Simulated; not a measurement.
**FH₂InSe: single points with varied inputs**

How do the results and run time of FH₂InSe respond when the settings are drawn wide?

The runs use an electronic-structure code, Gaussian basis; the settings change from run to run.

## Step 1: The geometry

An earlier PBE0-D4 in a triple-zeta def2 set relaxation fixed the geometry. In takes a core potential in def2 sets; no spin-orbit term is included.

5 atoms, charge 0, spin multiplicity 1.

Atoms are counted from 1 here; the program's logs count them from 0.

Bond lengths: F1–In2 1.954 Å, In2–Se3 2.480 Å, In2–H4 1.698 Å, Se3–H5 1.470 Å. Angles: F1–In2–Se3 108.8°, F1–In2–H4 117.1°, Se3–In2–H4 134.1°, In2–Se3–H5 89.6°.

## Step 2: B2PLYP/def2-SVP

Options: charge +1, multiplicity 2.

File in.yaml:

```yaml
crystal:
  periodic: [false, false, false]
  atoms:
    - {symbol: F, position_ang: [-1.032665, -1.218736, 1.033775]}
    - {symbol: In, position_ang: [-0.590106, -0.046274, -0.465555]}
    - {symbol: Se, position_ang: [1.665529, 0.912839, -0.090195]}
    - {symbol: H, position_ang: [-1.751113, 0.108374, -1.694421]}
    - {symbol: H, position_ang: [1.758355, 0.170097, 1.174896]}
basis:
  gaussian: {orbitals: def2-SVP}
total_charge: 1
magnetization: {spin_polarized: true, initial_magnetization: 1}
hamiltonian: {xc: {name: B2PLYP}}
```

Started as:

```console
> dft run in.yaml --threads 2 --pin off --events-out ev --progress --plain --max-ram 32768MiB --backend cpu
```

Standard output:

```text
Functional definition: B2PLYP
  name "B2PLYP"
  cite "Grimme, J. Chem. Phys. 124, 034108 (2006) doi:10.1063/1.2148954"
  cite "Becke, Phys. Rev. A 38, 3098 (1988) doi:10.1103/PhysRevA.38.3098"
  cite "Lee, Yang & Parr, Phys. Rev. B 37, 785 (1988) doi:10.1103/PhysRevB.37.785"
  parameter a = 0.53
  parameter c = 0.27
  exchange = (1 - a)*b88_x + a*exact_x
  correlation = (1 - c)*lyp_c + c*(mp2_os + mp2_ss)
877 factors; integrals over basis functions are off by at most 9.7e-4 eV
mean field evaluation 1: about -73221.6988 eV, gradient 4.8e1 eV
mean field evaluation 2: about -73221.7143 eV, gradient 4.8e1 eV
mean field evaluation 4: about -73229.6093 eV, gradient 6.1e0 eV
mean field evaluation 8: about -73229.9380 eV, gradient 2.2e-1 eV
mean field evaluation 16: about -73229.9384 eV, gradient 2.5e-4 eV
mean field evaluation 32: about -73229.8291 eV, gradient 1.6e0 eV
mean field evaluation 64: about -73229.9162 eV, gradient 6.5e-1 eV
mean field -73229.93844907 eV, -2691.1506009682 hartree, gradient 4.4e-6 eV, S^2 0.754871; 4 other end points of the search recorded, 0 dependent functions left out
14 core orbitals not correlated: weight in the atoms' cores, before any rotation towards them, 1.000 or more for the frozen orbitals, at most 0.000 for the correlated occupied ones
reference -73229.93860188 eV, -2691.1506065838 hartree; 19, 18 occupied and 49, 50 virtual orbitals, 877 factors
second order -16.13225110 eV of doubles, -0.00000000 eV of singles
Total energy: -73234.29430967 eV, -2691.3106758929 hartree
```

Run time: 11 s. Hardware: 2 threads of AMD EPYC 7R13, shared host.

⟨S²⟩ 0.755.

## Step 3: CAM-B3LYP/ANO-RCC-VTZP

Options: charge +1, multiplicity 2, a grid of angular degree 47, D4 dispersion.

in.yaml, as its differences from that of step 2:

```diff
@@ -9,5 +9,5 @@
 basis:
-  gaussian: {orbitals: def2-SVP}
+  gaussian: {orbitals: ANO-RCC-VTZP, final_grid: {core_spheres: 20, valence_spheres: 16, degree: 47}}
 total_charge: 1
 magnetization: {spin_polarized: true, initial_magnetization: 1}
-hamiltonian: {xc: {name: B2PLYP}}
+hamiltonian: {xc: {name: CAM-B3LYP}, dispersion: d4}
```

Same command.

Standard output:

```text
Functional definition: CAM-B3LYP
  name "CAM-B3LYP"
  cite "Yanai, Tew & Handy, Chem. Phys. Lett. 393, 51 (2004) doi:10.1016/j.cplett.2004.06.011"
  cite "Iikura, Tsuneda, Yanai & Hirao, J. Chem. Phys. 115, 3540 (2001) doi:10.1063/1.1383587"
  cite "Becke, Phys. Rev. A 38, 3098 (1988) doi:10.1103/PhysRevA.38.3098"
  cite "Lee, Yang & Parr, Phys. Rev. B 37, 785 (1988) doi:10.1103/PhysRevB.37.785"
  cite "Vosko, Wilk & Nusair, Can. J. Phys. 58, 1200 (1980) doi:10.1139/p80-159"
  parameter alpha = 0.19
  parameter beta = 0.46
  parameter omega = 0.33/bohr
  parameter ac = 0.81
  # Exact exchange under (alpha + beta erf(omega r))/r, Becke's under what is left of 1/r.
  exchange = (1 - alpha - beta)*b88_x + beta*b88_x_sr(omega) + alpha*exact_x + beta*exact_x_lr(omega)
  correlation = (1 - ac)*vwn5_c + ac*lyp_c
1224 factors; integrals over basis functions are off by at most 8.9e-4 eV
286 factors; integrals over basis functions are off by at most 8.6e-5 eV
mean field evaluation 1: about -228895.6058 eV, gradient 5.9e1 eV
mean field evaluation 2: about -228695.3231 eV, gradient 1.9e2 eV
mean field evaluation 4: about -228906.1045 eV, gradient 6.9e0 eV
mean field evaluation 8: about -228906.2585 eV, gradient 6.4e-1 eV
mean field evaluation 16: about -228906.2596 eV, gradient 5.9e-4 eV
mean field -228906.25962458 eV, -8412.1498829677 hartree, gradient 3.0e-5 eV, S^2 0.753299; 2 other end points of the search recorded, 0 dependent functions left out
reference -228906.25977575 eV, -8412.1498885231 hartree; 47, 46 occupied and 122, 123 virtual orbitals, 1224 factors
Total energy: -228906.33274543 eV, -8412.1525701096 hartree
Relativity: scalar
```

It took 48 s on 2 threads of AMD EPYC 7R13, shared host; peak memory 0.95 GiB.

⟨S²⟩ 0.753.

## Step 4: BCCD(T)/def2-SVPD

Set apart from the defaults: multiplicity 3, a point charge of 1.00 e beside it, correlated electrons set to outside_noble_gas, 1 DIIS vectors.

File in.yaml:

```yaml
crystal:
  periodic: [false, false, false]
  atoms:
    - {symbol: F, position_ang: [-1.032665, -1.218736, 1.033775]}
    - {symbol: In, position_ang: [-0.590106, -0.046274, -0.465555]}
    - {symbol: Se, position_ang: [1.665529, 0.912839, -0.090195]}
    - {symbol: H, position_ang: [-1.751113, 0.108374, -1.694421]}
    - {symbol: H, position_ang: [1.758355, 0.170097, 1.174896]}
basis:
  gaussian: {orbitals: def2-SVPD, point_charges: [{charge: 1.00, position_ang: [6.480, -0.456, 0.641]}]}
magnetization: {spin_polarized: true, initial_magnetization: 2}
hamiltonian: {xc: {name: HF}}
correlation: {method: bccd_t, electrons: outside_noble_gas, diis_vectors: 1}
```

Started as:

```console
> dft run in.yaml --threads 2 --pin off --events-out ev --progress --plain --max-ram 32768MiB --backend cuda --devices 0, --max-vram 18GiB
```

Standard output:

```text
Functional definition: HF
  name "HF"
  cite "Fock, Z. Phys. 61, 126 (1930) doi:10.1007/BF01340294"
  parent pbe
  exchange = exact_x
  correlation = 0
1196 factors; integrals over basis functions are off by at most 1.0e-3 eV
mean field evaluation 1: about -73172.8662 eV, gradient 2.5e1 eV
mean field evaluation 2: about -73172.9346 eV, gradient 2.6e1 eV
mean field evaluation 4: about -73176.1696 eV, gradient 2.3e0 eV
mean field evaluation 8: about -73176.3397 eV, gradient 4.9e-1 eV
mean field evaluation 16: about -73176.4041 eV, gradient 4.6e-2 eV
mean field evaluation 32: about -73176.4051 eV, gradient 2.9e-6 eV
mean field evaluation 64: about -73176.4048 eV, gradient 2.9e-2 eV
mean field evaluation 96: about -73172.5644 eV, gradient 1.1e1 eV
mean field evaluation 128: about -73176.4006 eV, gradient 2.0e-1 eV
mean field evaluation 160: about -73175.6647 eV, gradient 2.7e0 eV
mean field evaluation 192: about -73172.5644 eV, gradient 1.1e1 eV
mean field evaluation 224: about -73175.5607 eV, gradient 1.5e0 eV
mean field evaluation 256: about -73176.2378 eV, gradient 1.2e0 eV
mean field evaluation 288: about -73175.5483 eV, gradient 8.7e-1 eV
mean field evaluation 320: about -73175.2630 eV, gradient 2.2e-1 eV
mean field evaluation 352: about -73174.7988 eV, gradient 7.5e-1 eV
mean field evaluation 384: about -73175.0833 eV, gradient 1.4e0 eV
mean field evaluation 416: about -73175.1877 eV, gradient 2.6e-1 eV
mean field evaluation 448: about -73175.1940 eV, gradient 4.4e-1 eV
mean field evaluation 480: about -73174.6710 eV, gradient 2.6e0 eV
mean field evaluation 512: about -73174.7623 eV, gradient 1.6e0 eV
mean field evaluation 544: about -73169.8518 eV, gradient 1.7e1 eV
mean field -73176.40513393 eV, -2689.1832879229 hartree, gradient 5.1e-6 eV, S^2 2.015305; 16 other end points of the search recorded, 0 dependent functions left out
determinant -73176.40513393 eV, -2689.1832879229 hartree, with singles and doubles -73187.26229654 eV, -2689.5822812899 hartree
determinant -73176.14783700 eV, -2689.1738324352 hartree, with singles and doubles -73186.90326117 eV, -2689.5690869833 hartree
determinant -73175.81357831 eV, -2689.1615486549 hartree, with singles and doubles -73186.63594967 eV, -2689.5592634666 hartree
determinant -73175.26648918 eV, -2689.1414435001 hartree, with singles and doubles -73186.40571387 eV, -2689.5508024573 hartree
determinant -73176.40513393 eV, -2689.1832879229 hartree, with singles and doubles -73187.27549735 eV, -2689.5827664105 hartree
determinant -73176.14783700 eV, -2689.1738324352 hartree, with singles and doubles -73186.90341000 eV, -2689.5690924528 hartree
24 core orbitals not correlated, not the lowest: weight in the atoms' cores, before any rotation towards them, 0.744 or more for the frozen orbitals, at most 0.276 for the correlated occupied ones
reference -73176.40513393 eV, -2689.1832879229 hartree; 10, 8 occupied and 78, 80 virtual orbitals, 1196 factors
second order -10.09105799 eV of doubles, -0.00000000 eV of singles
cycle   1  -10.83356526 eV  change    3.7e-2 eV  update   2.1e-2
cycle   2  -10.83223475 eV  change    1.3e-3 eV  update   6.2e-3
cycle   3  -10.83412598 eV  change   -1.9e-3 eV  update   3.0e-3
cycle   4  -10.83209456 eV  change    2.0e-3 eV  update   1.8e-3
cycle   5  -10.83357790 eV  change   -1.5e-3 eV  update   1.4e-3
cycle   6  -10.83220469 eV  change    1.4e-3 eV  update   1.1e-3
cycle   7  -10.83285032 eV  change   -6.5e-4 eV  update   9.1e-4
cycle   8  -10.83248605 eV  change    3.6e-4 eV  update   7.7e-4
cycle   9  -10.83310863 eV  change   -6.2e-4 eV  update   6.7e-4
cycle  10  -10.83254912 eV  change    5.6e-4 eV  update   5.5e-4
cycle  11  -10.83284152 eV  change   -2.9e-4 eV  update   5.0e-4
cycle  12  -10.83269829 eV  change    1.4e-4 eV  update   4.4e-4
cycle  13  -10.83296704 eV  change   -2.7e-4 eV  update   4.1e-4
cycle  14  -10.83269452 eV  change    2.7e-4 eV  update   3.6e-4
cycle  15  -10.83285939 eV  change   -1.6e-4 eV  update   3.3e-4
cycle  16  -10.83278786 eV  change    7.2e-5 eV  update   3.1e-4
cycle  17  -10.83291638 eV  change   -1.3e-4 eV  update   2.9e-4
cycle  18  -10.83276907 eV  change    1.5e-4 eV  update   2.6e-4
cycle  19  -10.83287430 eV  change   -1.1e-4 eV  update   2.4e-4
cycle  20  -10.83283022 eV  change    4.4e-5 eV  update   2.3e-4
cycle  21  -10.83289441 eV  change   -6.4e-5 eV  update   2.1e-4
cycle  22  -10.83281145 eV  change    8.3e-5 eV  update   2.0e-4
cycle  23  -10.83288250 eV  change   -7.1e-5 eV  update   1.8e-4
cycle  24  -10.83285065 eV  change    3.2e-5 eV  update   1.7e-4
cycle  25  -10.83288468 eV  change   -3.4e-5 eV  update   1.6e-4
cycle  26  -10.83283659 eV  change    4.8e-5 eV  update   1.5e-4
cycle  27  -10.83288619 eV  change   -5.0e-5 eV  update   1.4e-4
cycle  28  -10.83286065 eV  change    2.6e-5 eV  update   1.3e-4
cycle  29  -10.83288062 eV  change   -2.0e-5 eV  update   1.2e-4
cycle  30  -10.83285148 eV  change    2.9e-5 eV  update   1.2e-4
cycle  31  -10.83288728 eV  change   -3.6e-5 eV  update   1.1e-4
cycle  32  -10.83286570 eV  change    2.2e-5 eV  update   1.0e-4
cycle  33  -10.83287893 eV  change   -1.3e-5 eV  update   9.5e-5
cycle  34  -10.83286075 eV  change    1.8e-5 eV  update   9.0e-5
cycle  35  -10.83288661 eV  change   -2.6e-5 eV  update   8.4e-5
cycle  36  -10.83286820 eV  change    1.8e-5 eV  update   7.8e-5
cycle  37  -10.83287819 eV  change   -1.0e-5 eV  update   7.4e-5
cycle  38  -10.83286698 eV  change    1.1e-5 eV  update   7.0e-5
cycle  39  -10.83288529 eV  change   -1.8e-5 eV  update   6.5e-5
cycle  40  -10.83286976 eV  change    1.6e-5 eV  update   6.0e-5
cycle  41  -10.83287813 eV  change   -8.4e-6 eV  update   5.7e-5
cycle  42  -10.83287074 eV  change    7.4e-6 eV  update   5.4e-5
cycle  43  -10.83288363 eV  change   -1.3e-5 eV  update   5.1e-5
cycle  44  -10.83287070 eV  change    1.3e-5 eV  update   4.7e-5
cycle  45  -10.83287817 eV  change   -7.5e-6 eV  update   4.4e-5
cycle  46  -10.83287319 eV  change    5.0e-6 eV  update   4.2e-5
cycle  47  -10.83288170 eV  change   -8.5e-6 eV  update   3.9e-5
cycle  48  -10.83287161 eV  change    1.0e-5 eV  update   3.6e-5
cycle  49  -10.83287835 eV  change   -6.7e-6 eV  update   3.4e-5
cycle  50  -10.83287448 eV  change    3.9e-6 eV  update   3.2e-5
cycle  51  -10.83288027 eV  change   -5.8e-6 eV  update   3.1e-5
cycle  52  -10.83287229 eV  change    8.0e-6 eV  update   2.8e-5
cycle  53  -10.83287832 eV  change   -6.0e-6 eV  update   2.6e-5
cycle  54  -10.83287523 eV  change    3.1e-6 eV  update   2.5e-5
cycle  55  -10.83287896 eV  change   -3.7e-6 eV  update   2.4e-5
cycle  56  -10.83287328 eV  change    5.7e-6 eV  update   2.2e-5
perturbative correction -0.35328650 eV, -0.0129830394 hartree
Total energy: -73187.59129371 eV, -2689.5943717127 hartree
```

It took 22 s on 1 × H100 (card shared with other runs) with 2 threads of AMD EPYC 7R13, shared host; peak host memory 0.86 GiB.

⟨S²⟩ 2.015.

(Part 1 of 2 ends here.)
